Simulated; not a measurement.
# Bi2Te3 (R-3m): convergence test of the k-point mesh, by script

How fine a k-point mesh does Bi2Te3 (R-3m) need? Aim: a convergence test of the k-point mesh, for Bi2Te3 (R-3m), run from a script.

Program: an electronic-structure code through its Python package. Level of theory: DFT PBE, plane waves, PAW. These are calculated values, not measurements.

## Step 1: The system

The structure is trigonal, space group R-3m (No. 166). The conventional cell has a = 4.386 Å, b = 4.386 Å, c = 30.497 Å, α = 90.00°, β = 90.00°, γ = 120.00°. Around Bi (site symmetry 3m) lie 6 Te at 3.07 to 3.25 Å. Te (site symmetry -3m) is surrounded by 6 Bi at 3.25 Å. Te (site symmetry 3m) has 3 Bi at 3.07 Å as nearest neighbours.

No structure file is read: the coordinates are typed or built in the script.

## Step 2: Script

File kconv_bi2te3.py:

```python
"""k-point test for Bi2Te3."""

import argparse
import warnings

import dft as az
import pandas as pd

parser = argparse.ArgumentParser(description="k-point test for Bi2Te3.")
parser.add_argument("--scf-tol", type=float, default=1e-10, help="SCF tolerance (eV)")
parser.add_argument("--occupations", default="fixed", help="how the bands are filled")
args = parser.parse_args()


def main() -> None:
    warnings.simplefilter("ignore", az.DeckWarning)

    crystal = (
        az.Lattice.of((2.193, 1.26613, 10.16567), (-2.193, 1.26613, 10.16567), (0.0, -2.53226, 10.16567))
        .atom("Bi", (0.4, 0.4, 0.4))
        .atom("Bi", (0.6, 0.6, 0.6))
        .atom("Te", (0.0, 0.0, 0.0))
        .atom("Te", (0.2095, 0.2095, 0.2095))
        .atom("Te", (0.7905, 0.7905, 0.7905))
    )

    job = (
        crystal.calculation()
        .scf(tolerance=args.scf_tol)
        .functional(az.Functional.PBE)
        .occupations(args.occupations)
        .forces()
        .stress()
    )

    rows = []
    for value in [(2, 2, 2), (4, 4, 4), (6, 6, 6), (8, 8, 8)]:
        summary = job.kpoints(mesh=value).run().report
        rows.append((value, summary["free_energy_ev"] / len(summary["lattice"]["sites"]), summary["n_iterations"], sum(summary["stress_gpa"][i][i] for i in range(3)) / 3, max(abs(f) for row in summary["forces_ev_ang"] for f in row), summary["n_kpoints"]))

    table = pd.DataFrame(rows, columns=["mesh", "F/atom (eV)", "iterations", "P (GPa)", "max component (eV/A)", "k-points"])
    print(table.round(5).to_string(index=False))

    # the last row is the reference
    for row in rows[:-1]:
        shift = 1000 * (row[1] - rows[-1][1])
        print(f"{row[0]}: {shift:+.2f} meV/atom" + ("  (within 5 meV)" if abs(shift) < 5 else ""))


if __name__ == "__main__":
    main()
```

## Step 3: The calls as engine input

The package turns the script's settings into the engine's input (first run):

```yaml
crystal:
  lattice:
    - [2.193, 1.26613, 10.16567]
    - [-2.193, 1.26613, 10.16567]
    - [0.0, -2.53226, 10.16567]
  atoms:
    - { symbol: Bi, position: [0.4, 0.4, 0.4] }
    - { symbol: Bi, position: [0.6, 0.6, 0.6] }
    - { symbol: Te, position: [0.0, 0.0, 0.0] }
    - { symbol: Te, position: [0.2095, 0.2095, 0.2095] }
    - { symbol: Te, position: [0.7905, 0.7905, 0.7905] }
kpoints:
  mp_grid:
    grid: [2, 2, 2]
hamiltonian:
  xc: pbe
scf:
  convergence:
    dr2_threshold: 1.0e-10
  occupations:
    method: fixed
output:
  forces: true
  stress: true
```

## Step 4: Launch

Run with:

```
$ python kconv_bi2te3.py
```

Standard output:

```text
     mesh  F/atom (eV)  iterations  P (GPa)  max component (eV/A)  k-points
(2, 2, 2)  -9146.57547          11  4.28350               0.70138         4
(4, 4, 4)  -9146.82220          10  1.86181               0.06398        13
(6, 6, 6)  -9146.82173          10  1.90131               0.03815        32
(8, 8, 8)  -9146.82184          10  1.90443               0.04688        65
(2, 2, 2): +246.37 meV/atom
(4, 4, 4): -0.36 meV/atom  (within 5 meV)
(6, 6, 6): +0.11 meV/atom  (within 5 meV)
```

Run time: 50 s. Hardware: 1 thread of Intel Xeon Platinum 8259CL at 2.50GHz (Skylake/Cascade Lake), shared host; peak memory 0.77 GiB.

## Step 5: What changed from run to run

The engine's inputs for the other runs:

Run 2, against run 1:

```diff
@@ -14 +14 @@
-    grid: [2, 2, 2]
+    grid: [4, 4, 4]
```

Run 3, against run 1:

```diff
@@ -14 +14 @@
-    grid: [2, 2, 2]
+    grid: [6, 6, 6]
```

Run 4, against run 1:

```diff
@@ -14 +14 @@
-    grid: [2, 2, 2]
+    grid: [8, 8, 8]
```

## Step 6: Run by run

One row for each of the 4 runs:

```tsv
run	k mesh	energy from run 4 (meV/atom)	pressure (GPa)	gap on the mesh (eV)	SCF cycles	CPU time (s)
1	[2, 2, 2]	246.37	4.28	0.27	11	2.4
2	[4, 4, 4]	-0.36	1.86	0.30	10	5.9
3	[6, 6, 6]	0.11	1.90	0.29	10	13
4	[8, 8, 8]	0.00	1.90	0.29	10	26
```

## Step 7: Outcome

```
                              quantity           value
                         runs compared               4
       last run but one, from the last  +0.11 meV/atom
within 5 meV/atom of the last run from       [4, 4, 4]
```

In words: From 4×4×4 on it stays within 5 meV an atom of the value at 8×8×8; the first row (2×2×2) is off by 246.4 meV and the last but one by 0.11 meV. The pressure moves from 4.28 to 1.90 GPa. The last run costs about 10.8 times the first. Reading the output:
- Pressure is positive in compression.
- Spin-orbit coupling, which matters for elements this heavy, is left out.
- Shifts are counted from the finest mesh, which is itself no proven limit.
